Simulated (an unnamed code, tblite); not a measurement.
# Co(SH)2 (CoH₂S₂): which spin state is lowest

Aim: set other spin states of Co(SH)2 (CoH₂S₂) against its quartet, on many levels of theory.

Program: unnamed code, Gaussian basis. Level of theory: as each input shows. These are calculated values, not measurements.

The runs, in order: doublet, relaxed (GFN1-xTB, GFN2-xTB, PBE0-D4/def2-TZVP, PBE-D4/def2-TZVP, r2SCAN-D4/def2-TZVP, ωB97X-V/def2-TZVP, HSE06-D4/def2-TZVP, CAM-B3LYP-D4/def2-TZVP, LC-ωPBE/def2-TZVP, BHLYP-D4/def2-TZVP, HF/STO-3G, CCSD(T)/def2-TZVP, RPA/def2-TZVP); the quartet's energies come from earlier runs.

**1. The geometry**

The quartet was relaxed beforehand with r2SCAN-D4/def2-TZVP.

5 atoms, charge 0, spin multiplicity 4.

Atoms are counted from 1 here; the program's logs count them from 0.

Bond lengths: Co1–S2 2.160 Å, Co1–S4 2.160 Å, S2–H3 1.349 Å, S4–H5 1.349 Å. Angles: S2–Co1–S4 179.8°, Co1–S2–H3 96.4°, Co1–S4–H5 96.5°.

Formally the metal is d7. No spin-orbit coupling is included.

**2. Relaxing the doublet**

The input, in.yaml:

```yaml
crystal:
  periodic: [false, false, false]
  atoms:
    - {symbol: Co, position_ang: [-0.000555, -0.002522, 0.000879]}
    - {symbol: S, position_ang: [-0.014345, -0.037217, 2.160413]}
    - {symbol: H, position_ang: [1.213019, 0.497219, 2.327079]}
    - {symbol: S, position_ang: [0.014047, 0.038540, -2.158635]}
    - {symbol: H, position_ang: [-1.212155, -0.496019, -2.329745]}
basis:
  gaussian: {orbitals: def2-TZVP}
magnetization: {spin_polarized: true, initial_magnetization: 1}
hamiltonian: {xc: r2scan, dispersion: d4}
scf: {lower_state_search: "off"}
output: {orbitals: {seedname: orbitals}}
relax: {f_tol: 0.02, max_steps: 100}
```

Command:

```bash
$ dft run in.yaml --threads 4 --pin off --events-out ev --progress --plain --max-ram 3916MiB
```

What it wrote:

```text
Functional definition: r2SCAN
  name "r2SCAN"
  cite "Furness, Kaplan, Ning, Perdew & Sun, J. Phys. Chem. Lett. 11, 8208 (2020) doi:10.1021/acs.jpclett.0c02405"
  cite "Furness, Kaplan, Ning, Perdew & Sun, J. Phys. Chem. Lett. 11, 9248 (2020) doi:10.1021/acs.jpclett.0c03077"
  parent r2scan
  parameter k0 = 0.174
  parameter k1 = 0.065
  parameter a1 = 4.9479
  exchange = r2scan_x(k0 = k0, k1 = k1, a1 = a1)
  correlation = r2scan_c
these checks for a lower state are left out or cut short: stability, starts, cluster_reference, orbital_swaps, neighbouring_geometries, increment
1064 factors; their error is unknown
mean field evaluation 1: about -59305.4454 eV, gradient 1.0e2 eV
mean field evaluation 2: about -58694.7376 eV, gradient 3.1e2 eV
mean field evaluation 4: about -59240.1560 eV, gradient 1.7e2 eV
mean field evaluation 8: about -59329.5651 eV, gradient 1.4e1 eV
mean field evaluation 16: about -59330.8116 eV, gradient 9.8e-2 eV
mean field evaluation 32: about -59330.8125 eV, gradient 4.2e-6 eV
mean field -59330.81247998 eV, -2180.3671427703 hartree, gradient 2.9e-6 eV, S^2 1.722486; 0 other end points of the search recorded, 0 dependent functions left out
the calculation of the forces begins
reference -59330.81249373 eV, -2180.3671432755 hartree; 31, 30 occupied and 100, 101 virtual orbitals, 1064 factors
relax step   1: F+E_penalty+E_count = -59330.83685563 eV  Δ(F+E_penalty+E_count) = +0.000e0 eV  max|allowed force component| = 1.441e-1 eV/Å  Δτ_max = 0.0000 Å  (182 SCF iters, accepted)
these checks for a lower state are left out or cut short: stability, starts, cluster_reference, orbital_swaps, neighbouring_geometries, increment
1064 factors; their error is unknown
mean field -59330.81443095 eV, -2180.3672144670 hartree, gradient 2.7e-6 eV, S^2 1.709579; 0 other end points of the search recorded, 0 dependent functions left out
the calculation of the forces begins
reference -59330.81444472 eV, -2180.3672149731 hartree; 31, 30 occupied and 100, 101 virtual orbitals, 1064 factors
relax step   2: F+E_penalty+E_count = -59330.83888692 eV  Δ(F+E_penalty+E_count) = -2.031e-3 eV  max|allowed force component| = 6.951e-2 eV/Å  Δτ_max = 0.0200 Å  (59 SCF iters, accepted)
these checks for a lower state are left out or cut short: stability, starts, cluster_reference, orbital_swaps, neighbouring_geometries, increment
1064 factors; their error is unknown
mean field -59330.81484699 eV, -2180.3672297562 hartree, gradient 2.8e-6 eV, S^2 1.699199; 0 other end points of the search recorded, 0 dependent functions left out
the calculation of the forces begins
reference -59330.81486079 eV, -2180.3672302632 hartree; 31, 30 occupied and 100, 101 virtual orbitals, 1064 factors
relax step   3: F+E_penalty+E_count = -59330.83935379 eV  Δ(F+E_penalty+E_count) = -4.669e-4 eV  max|allowed force component| = 1.715e-3 eV/Å  Δτ_max = 0.0071 Å  (79 SCF iters, accepted)
Total energy: -59330.83936759 eV, -2180.3681308715 hartree
Atom 0 at     0.000340    -0.001322     0.000356 Å, force    -0.001703    -0.000021    -0.000478 eV/Å
Atom 1 at    -0.023099    -0.040714     2.145680 Å, force     0.000637    -0.000585     0.000305 eV/Å
Atom 2 at     1.207527     0.494663     2.302032 Å, force     0.000282     0.000608     0.001111 eV/Å
Atom 3 at     0.022476     0.042143    -2.144872 Å, force     0.000937    -0.000422    -0.001715 eV/Å
Atom 4 at    -1.207232    -0.494770    -2.303205 Å, force    -0.000153     0.000420     0.000777 eV/Å
Dipole moment:     0.000287    -0.001052     0.000141 e Å
Checks for a lower state left out: stability, starts, cluster_reference, orbital_swaps, neighbouring_geometries, increment
```

Run time: 31 s. Hardware: 4 threads of Arm Neoverse V2, shared host.

Step by step:

```
step  energy from step 1 (eV)  largest force component (eV/Å)
   1                   0.0000                          0.1441
   2                  -0.0020                          0.0695
   3                  -0.0025                          0.0017
```

Distances of close pairs at the start and the end, largest changes first:

```
  bond  before (Å)  after (Å)  change (Å)
Co1–S4       2.160      2.146      -0.014
Co1–S2       2.160      2.146      -0.014
 S4–H5       1.349      1.351      +0.003
 S2–H3       1.349      1.351      +0.002
```

**3. Doublet, first pass, PBE0-D4/def2-SVP**

start.molden holds the orbitals of an earlier run on this state, given as this run's starting guess.

The input, in.yaml:

```yaml
crystal:
  periodic: [false, false, false]
  atoms:
    - {symbol: Co, position_ang: [0.000340, -0.001322, 0.000356]}
    - {symbol: S, position_ang: [-0.023099, -0.040714, 2.145680]}
    - {symbol: H, position_ang: [1.207527, 0.494663, 2.302032]}
    - {symbol: S, position_ang: [0.022476, 0.042143, -2.144872]}
    - {symbol: H, position_ang: [-1.207232, -0.494770, -2.303205]}
basis:
  gaussian: {orbitals: def2-SVP, initial_orbitals: start.molden}
magnetization: {spin_polarized: true, initial_magnetization: 1}
hamiltonian: {xc: pbe0, dispersion: d4}
output: {orbitals: {seedname: orbitals}}
```

The command is unchanged.

What it wrote:

```text
Functional definition: PBE0
  name "PBE0"
  cite "Adamo & Barone, J. Chem. Phys. 110, 6158 (1999) doi:10.1063/1.478522"
  cite "Perdew, Burke & Ernzerhof, Phys. Rev. Lett. 77, 3865 (1996) doi:10.1103/PhysRevLett.77.3865"
  parent pbe
  parameter a = 0.25
  parameter kappa = 0.804
  parameter beta = 0.06672455060314922
  exchange = (1 - a)*pbe_x(kappa = kappa, mu = beta*pi^2/3) + a*exact_x
  correlation = pbe_c(beta = beta)
760 factors; integrals over basis functions are off by at most 1.1e-3 eV
mean field evaluation 1: about -59304.8608 eV, gradient 7.8e0 eV
mean field evaluation 2: about -59305.2210 eV, gradient 5.0e-1 eV
mean field evaluation 4: about -59305.3180 eV, gradient 1.5e-1 eV
mean field evaluation 8: about -59305.3272 eV, gradient 4.3e-2 eV
mean field evaluation 16: about -59305.3308 eV, gradient 4.0e-3 eV
mean field evaluation 32: about -59291.9924 eV, gradient 4.7e1 eV
mean field evaluation 64: about -59305.3258 eV, gradient 2.1e-1 eV
mean field evaluation 96: about -59305.3297 eV, gradient 3.9e-1 eV
mean field evaluation 128: about -59305.3142 eV, gradient 1.6e-1 eV
mean field evaluation 160: about -59305.3307 eV, gradient 5.6e-2 eV
mean field -59305.33075435 eV, -2179.4307066253 hartree, gradient 1.0e-5 eV, S^2 1.728784; 9 other end points of the search recorded, 0 dependent functions left out
reference -59305.33078814 eV, -2179.4307078671 hartree; 31, 30 occupied and 46, 47 virtual orbitals, 760 factors
Total energy: -59305.42313270 eV, -2179.4341014671 hartree
```

Wall time 18 s (4 threads of Arm Neoverse V2, shared host).

HOMO -6.90 eV, LUMO -3.82 eV (over both spins); ⟨S²⟩ 1.729 (pure: 0.75). Doubts: spin contamination.

**4. Doublet, GFN1-xTB**

Tight binding, by tblite at 300 K electronic temperature and without a spin-polarisation term:

```python
tblite.interface.Calculator('GFN1-xTB', numbers, positions, charge=0, uhf=1).singlepoint()
```

Energy -324.9432 eV.

**5. Doublet, GFN2-xTB**

Tight binding, by tblite at 300 K electronic temperature and without a spin-polarisation term:

```python
tblite.interface.Calculator('GFN2-xTB', numbers, positions, charge=0, uhf=1).singlepoint()
```

Energy -302.1198 eV.

**6. Doublet, PBE0-D4/def2-TZVP**

Changes to in.yaml since step 3:

```diff
@@ -9,5 +9,6 @@
 basis:
-  gaussian: {orbitals: def2-SVP, initial_orbitals: start.molden}
+  gaussian: {orbitals: def2-TZVP, initial_orbitals: start.molden}
 magnetization: {spin_polarized: true, initial_magnetization: 1}
 hamiltonian: {xc: pbe0, dispersion: d4}
+scf: {omitted_lower_state_checks: [starts]}
 output: {orbitals: {seedname: orbitals}}
```

Same command.

What it wrote:

```text
Functional definition: PBE0
  name "PBE0"
  cite "Adamo & Barone, J. Chem. Phys. 110, 6158 (1999) doi:10.1063/1.478522"
  cite "Perdew, Burke & Ernzerhof, Phys. Rev. Lett. 77, 3865 (1996) doi:10.1103/PhysRevLett.77.3865"
  parent pbe
  parameter a = 0.25
  parameter kappa = 0.804
  parameter beta = 0.06672455060314922
  exchange = (1 - a)*pbe_x(kappa = kappa, mu = beta*pi^2/3) + a*exact_x
  correlation = pbe_c(beta = beta)
these checks for a lower state are left out or cut short: starts
977 factors; integrals over basis functions are off by at most 9.9e-4 eV
mean field evaluation 1: about -59315.8954 eV, gradient 9.8e1 eV
mean field evaluation 2: about -59318.0791 eV, gradient 3.8e0 eV
mean field evaluation 4: about -59318.3854 eV, gradient 5.4e-1 eV
mean field evaluation 8: about -59318.3992 eV, gradient 9.1e-2 eV
mean field evaluation 16: about -59318.4006 eV, gradient 6.8e-3 eV
mean field evaluation 32: about -59318.4007 eV, gradient 3.7e-5 eV
mean field -59318.40070678 eV, -2179.9110185181 hartree, gradient 2.2e-6 eV, S^2 1.761746; 0 other end points of the search recorded, 0 dependent functions left out
reference -59318.40073457 eV, -2179.9110195392 hartree; 31, 30 occupied and 100, 101 virtual orbitals, 977 factors
Total energy: -59318.49307913 eV, -2179.9144131392 hartree
Checks for a lower state left out: starts
```

Wall time 23 s (4 threads of Arm Neoverse V2, shared host).

From the report: HOMO -7.09 eV, LUMO -4.13 eV (over both spins); ⟨S²⟩ 1.762 (pure: 0.75). Doubts: spin contamination.

**7. Doublet, PBE-D4/def2-TZVP**

Changes to in.yaml since step 6:

```diff
@@ -11,3 +11,3 @@
 magnetization: {spin_polarized: true, initial_magnetization: 1}
-hamiltonian: {xc: pbe0, dispersion: d4}
+hamiltonian: {xc: pbe, dispersion: d4}
 scf: {omitted_lower_state_checks: [starts]}
```

The command is unchanged.

What it wrote:

```text
Functional definition: PBE
  name "PBE"
  cite "Perdew, Burke & Ernzerhof, Phys. Rev. Lett. 77, 3865 (1996) doi:10.1103/PhysRevLett.77.3865"
  parent pbe
  parameter kappa = 0.804
  parameter beta = 0.06672455060314922
  exchange = pbe_x(kappa = kappa, mu = beta*pi^2/3)
  correlation = pbe_c(beta = beta)
these checks for a lower state are left out or cut short: starts
1064 factors; their error is unknown
mean field evaluation 1: about -59316.7003 eV, gradient 9.1e0 eV
mean field evaluation 2: about -59316.9326 eV, gradient 4.1e-1 eV
mean field evaluation 4: about -59316.9548 eV, gradient 2.4e-2 eV
mean field evaluation 8: about -59316.9532 eV, gradient 1.1e0 eV
mean field evaluation 16: about -59317.0203 eV, gradient 3.8e-1 eV
mean field -59317.02290755 eV, -2179.8603853304 hartree, gradient 7.1e-6 eV, S^2 1.386965; 0 other end points of the search recorded, 0 dependent functions left out
reference -59317.02294504 eV, -2179.8603867079 hartree; 31, 30 occupied and 100, 101 virtual orbitals, 1064 factors
Total energy: -59317.13066443 eV, -2179.8643453224 hartree
Checks for a lower state left out: starts
```

It took 6.5 s on 4 threads of Arm Neoverse V2, shared host.

HOMO -5.61 eV, LUMO -5.30 eV (over both spins); ⟨S²⟩ 1.387 (pure: 0.75). Doubts: spin contamination.

**8. Doublet, r2SCAN-D4/def2-TZVP**

Changes to in.yaml since step 7:

```diff
@@ -11,3 +11,3 @@
 magnetization: {spin_polarized: true, initial_magnetization: 1}
-hamiltonian: {xc: pbe, dispersion: d4}
+hamiltonian: {xc: r2scan, dispersion: d4}
 scf: {omitted_lower_state_checks: [starts]}
```

Launched as before.

What it wrote:

```text
Functional definition: r2SCAN
  name "r2SCAN"
  cite "Furness, Kaplan, Ning, Perdew & Sun, J. Phys. Chem. Lett. 11, 8208 (2020) doi:10.1021/acs.jpclett.0c02405"
  cite "Furness, Kaplan, Ning, Perdew & Sun, J. Phys. Chem. Lett. 11, 9248 (2020) doi:10.1021/acs.jpclett.0c03077"
  parent r2scan
  parameter k0 = 0.174
  parameter k1 = 0.065
  parameter a1 = 4.9479
  exchange = r2scan_x(k0 = k0, k1 = k1, a1 = a1)
  correlation = r2scan_c
these checks for a lower state are left out or cut short: starts
1064 factors; their error is unknown
mean field evaluation 1: about -59330.7541 eV, gradient 6.2e0 eV
mean field evaluation 2: about -59330.8267 eV, gradient 1.8e-1 eV
mean field evaluation 4: about -59330.8055 eV, gradient 5.9e-2 eV
mean field evaluation 8: about -59330.8057 eV, gradient 7.2e-5 eV
mean field evaluation 16: about -59330.8057 eV, gradient 1.5e-1 eV
mean field evaluation 32: about -59330.8147 eV, gradient 7.8e-3 eV
mean field -59330.81484706 eV, -2180.3672297589 hartree, gradient 6.7e-6 eV, S^2 1.699199; 1 other end points of the search recorded, 0 dependent functions left out
reference -59330.81486086 eV, -2180.3672302658 hartree; 31, 30 occupied and 100, 101 virtual orbitals, 1064 factors
Total energy: -59330.83936766 eV, -2180.3681308741 hartree
Checks for a lower state left out: starts
```

Run time: 42 s. Hardware: 4 threads of Arm Neoverse V2, shared host.

HOMO -5.93 eV, LUMO -5.09 eV (over both spins); ⟨S²⟩ 1.699 (pure: 0.75); the next solution that the search met lies 0.009 eV higher. Doubts: spin contamination.

**9. Doublet, ωB97X-V/def2-TZVP**

Changes to in.yaml since step 8:

```diff
@@ -11,3 +11,3 @@
 magnetization: {spin_polarized: true, initial_magnetization: 1}
-hamiltonian: {xc: r2scan, dispersion: d4}
+hamiltonian: {xc: {name: wB97X-V}}
 scf: {omitted_lower_state_checks: [starts]}
```

The command is unchanged.

What it wrote:

```text
Functional definition: wB97X-V
  name "wB97X-V"
  cite "Mardirossian & Head-Gordon, Phys. Chem. Chem. Phys. 16, 9904 (2014) doi:10.1039/C3CP54374A"
  cite "Becke, J. Chem. Phys. 107, 8554 (1997) doi:10.1063/1.475007"
  cite "Vydrov & Van Voorhis, J. Chem. Phys. 133, 244103 (2010) doi:10.1063/1.3521275"
  parameter omega = 0.3/bohr
  parameter cx = 0.167
  parameter cx1 = 0.603
  parameter cx2 = 1.194
  parameter css0 = 0.556
  parameter css1 = -0.257
  parameter cos0 = 1.219
  parameter cos1 = -1.850
  parameter b = 6.0
  parameter c = 0.01
  exchange = spin_sum(e_x_unif_sr(omega)*poly(b97_u_x, 1 - cx, cx1, cx2)) + cx*exact_x_sr(omega) + exact_x_lr(omega)
  correlation = spin_sum(e_c_pw_same_spin*poly(b97_u_same, css0, css1))
      + integral(e_c_pw_opposite_spin*poly(b97_u_opposite, cos0, cos1)) + vv10(b, c)
these checks for a lower state are left out or cut short: starts
1150 factors; their error is unknown
205 factors; integrals over basis functions are off by at most 3.2e-5 eV
mean field evaluation 1: about -59324.3477 eV, gradient 2.7e0 eV
mean field evaluation 2: about -59324.4067 eV, gradient 1.0e-1 eV
mean field evaluation 4: about -59324.5267 eV, gradient 3.9e-3 eV
mean field evaluation 8: about -59324.5267 eV, gradient 2.1e-5 eV
mean field -59324.52668796 eV, -2180.1361441741 hartree, gradient 9.3e-6 eV, S^2 1.759406; 0 other end points of the search recorded, 0 dependent functions left out
reference -59324.52668689 eV, -2180.1361441347 hartree; 31, 30 occupied and 100, 101 virtual orbitals, 1150 factors
Total energy: -59324.52668689 eV, -2180.1361441347 hartree
Checks for a lower state left out: starts
```

Wall time 27 s (4 threads of Arm Neoverse V2, shared host); peak memory 0.81 GiB.

HOMO -9.26 eV, LUMO -2.20 eV (over both spins); ⟨S²⟩ 1.759 (pure: 0.75). Doubts: spin contamination.

**10. Doublet, HSE06-D4/def2-TZVP**

Changes to in.yaml since step 9:

```diff
@@ -11,3 +11,3 @@
 magnetization: {spin_polarized: true, initial_magnetization: 1}
-hamiltonian: {xc: {name: wB97X-V}}
+hamiltonian: {xc: hse06, dispersion: d4}
 scf: {omitted_lower_state_checks: [starts]}
```

Same command.

What it wrote:

```text
Functional definition: HSE06
  name "HSE06"
  cite "Heyd, Scuseria & Ernzerhof, J. Chem. Phys. 118, 8207 (2003) doi:10.1063/1.1564060"
  cite "Krukau, Vydrov, Izmaylov & Scuseria, J. Chem. Phys. 125, 224106 (2006) doi:10.1063/1.2404663"
  cite "Heyd & Scuseria, J. Chem. Phys. 120, 7274 (2004) doi:10.1063/1.1668634"
  cite "Ernzerhof & Perdew, J. Chem. Phys. 109, 3313 (1998) doi:10.1063/1.476928"
  cite "Perdew, Burke & Ernzerhof, Phys. Rev. Lett. 77, 3865 (1996) doi:10.1103/PhysRevLett.77.3865"
  parent pbe
  parameter a = 0.25
  parameter omega = 0.11/bohr
  # The whole range is PBE's own exchange, as in plane waves. The composition of these papers is wPBEh.
  exchange = pbe_x - a*pbe_x_sr(omega) + a*exact_x_sr(omega)
  correlation = pbe_c
these checks for a lower state are left out or cut short: starts
977 factors; integrals over basis functions are off by at most 9.9e-4 eV
66 factors; integrals over basis functions are off by at most 1.2e-6 eV
mean field evaluation 1: about -59317.6997 eV, gradient 5.8e-1 eV
mean field evaluation 2: about -59317.8558 eV, gradient 3.2e-1 eV
mean field evaluation 4: about -59317.8561 eV, gradient 1.2e-3 eV
mean field evaluation 8: about -59317.8561 eV, gradient 3.2e-5 eV
mean field -59317.85609114 eV, -2179.8910042623 hartree, gradient 4.2e-6 eV, S^2 1.761216; 0 other end points of the search recorded, 0 dependent functions left out
reference -59317.85612815 eV, -2179.8910056225 hartree; 31, 30 occupied and 100, 101 virtual orbitals, 977 factors
Total energy: -59317.94417687 eV, -2179.8942413533 hartree
Checks for a lower state left out: starts
```

It took 7 s on 4 threads of Arm Neoverse V2, shared host.

From the report: HOMO -6.68 eV, LUMO -4.50 eV (over both spins); ⟨S²⟩ 1.761 (pure: 0.75). Doubts: spin contamination.

**11. Doublet, CAM-B3LYP-D4/def2-TZVP**

Changes to in.yaml since step 10:

```diff
@@ -11,3 +11,3 @@
 magnetization: {spin_polarized: true, initial_magnetization: 1}
-hamiltonian: {xc: hse06, dispersion: d4}
+hamiltonian: {xc: {name: CAM-B3LYP}, dispersion: d4}
 scf: {omitted_lower_state_checks: [starts]}
```

Same command.

What it wrote:

```text
Functional definition: CAM-B3LYP
  name "CAM-B3LYP"
  cite "Yanai, Tew & Handy, Chem. Phys. Lett. 393, 51 (2004) doi:10.1016/j.cplett.2004.06.011"
  cite "Iikura, Tsuneda, Yanai & Hirao, J. Chem. Phys. 115, 3540 (2001) doi:10.1063/1.1383587"
  cite "Becke, Phys. Rev. A 38, 3098 (1988) doi:10.1103/PhysRevA.38.3098"
  cite "Lee, Yang & Parr, Phys. Rev. B 37, 785 (1988) doi:10.1103/PhysRevB.37.785"
  cite "Vosko, Wilk & Nusair, Can. J. Phys. 58, 1200 (1980) doi:10.1139/p80-159"
  parameter alpha = 0.19
  parameter beta = 0.46
  parameter omega = 0.33/bohr
  parameter ac = 0.81
  # Exact exchange under (alpha + beta erf(omega r))/r, Becke's under what is left of 1/r.
  exchange = (1 - alpha - beta)*b88_x + beta*b88_x_sr(omega) + alpha*exact_x + beta*exact_x_lr(omega)
  correlation = (1 - ac)*vwn5_c + ac*lyp_c
these checks for a lower state are left out or cut short: starts
1150 factors; their error is unknown
208 factors; integrals over basis functions are off by at most 7.2e-5 eV
mean field evaluation 1: about -59334.7590 eV, gradient 5.0e0 eV
mean field evaluation 2: about -59334.8162 eV, gradient 6.8e-2 eV
mean field evaluation 4: about -59334.9512 eV, gradient 2.5e-2 eV
mean field evaluation 8: about -59334.9512 eV, gradient 1.8e-5 eV
mean field evaluation 16: about -59334.9512 eV, gradient 7.8e-3 eV
mean field evaluation 32: about -59334.9513 eV, gradient 7.9e-5 eV
mean field -59334.95125428 eV, -2180.5192399202 hartree, gradient 4.3e-6 eV, S^2 1.756370; 1 other end points of the search recorded, 0 dependent functions left out
reference -59334.95136469 eV, -2180.5192439780 hartree; 31, 30 occupied and 100, 101 virtual orbitals, 1150 factors
Total energy: -59335.04829713 eV, -2180.5228061794 hartree
Checks for a lower state left out: starts
```

Wall time 46 s (4 threads of Arm Neoverse V2, shared host); peak memory 0.72 GiB.

From the report: HOMO -8.28 eV, LUMO -3.19 eV (over both spins); ⟨S²⟩ 1.756 (pure: 0.75). Doubts: spin contamination.

**12. Doublet, LC-ωPBE/def2-TZVP**

Changes to in.yaml since step 11:

```diff
@@ -11,3 +11,3 @@
 magnetization: {spin_polarized: true, initial_magnetization: 1}
-hamiltonian: {xc: {name: CAM-B3LYP}, dispersion: d4}
+hamiltonian: {xc: {name: LC-wPBE}}
 scf: {omitted_lower_state_checks: [starts]}
```

The command is unchanged.

What it wrote:

```text
Functional definition: LC-wPBE
  name "LC-wPBE"
  cite "Vydrov & Scuseria, J. Chem. Phys. 125, 234109 (2006) doi:10.1063/1.2409292"
  cite "Heyd & Scuseria, J. Chem. Phys. 120, 7274 (2004) doi:10.1063/1.1668634"
  cite "Ernzerhof & Perdew, J. Chem. Phys. 109, 3313 (1998) doi:10.1063/1.476928"
  cite "Perdew, Burke & Ernzerhof, Phys. Rev. Lett. 77, 3865 (1996) doi:10.1103/PhysRevLett.77.3865"
  parent pbe
  parameter omega = 0.4/bohr
  exchange = pbe_x_sr(omega) + exact_x_lr(omega)
  correlation = pbe_c
these checks for a lower state are left out or cut short: starts
1064 factors; their error is unknown
277 factors; integrals over basis functions are off by at most 1.2e-4 eV
mean field evaluation 1: about -59320.4483 eV, gradient 8.4e0 eV
mean field evaluation 2: about -59320.5779 eV, gradient 2.2e-1 eV
mean field evaluation 4: about -59320.5610 eV, gradient 4.2e-2 eV
mean field evaluation 8: about -59320.5611 eV, gradient 2.1e-5 eV
mean field -59320.56106046 eV, -2179.9904100514 hartree, gradient 5.8e-6 eV, S^2 1.769288; 0 other end points of the search recorded, 0 dependent functions left out
reference -59320.56106047 eV, -2179.9904100516 hartree; 31, 30 occupied and 100, 101 virtual orbitals, 1064 factors
Total energy: -59320.56106047 eV, -2179.9904100516 hartree
Checks for a lower state left out: starts
```

It took 6.5 s on 4 threads of Arm Neoverse V2, shared host.

HOMO -9.52 eV, LUMO -2.25 eV (over both spins); ⟨S²⟩ 1.769 (pure: 0.75). Doubts: spin contamination.

[end of part 1 of 2]
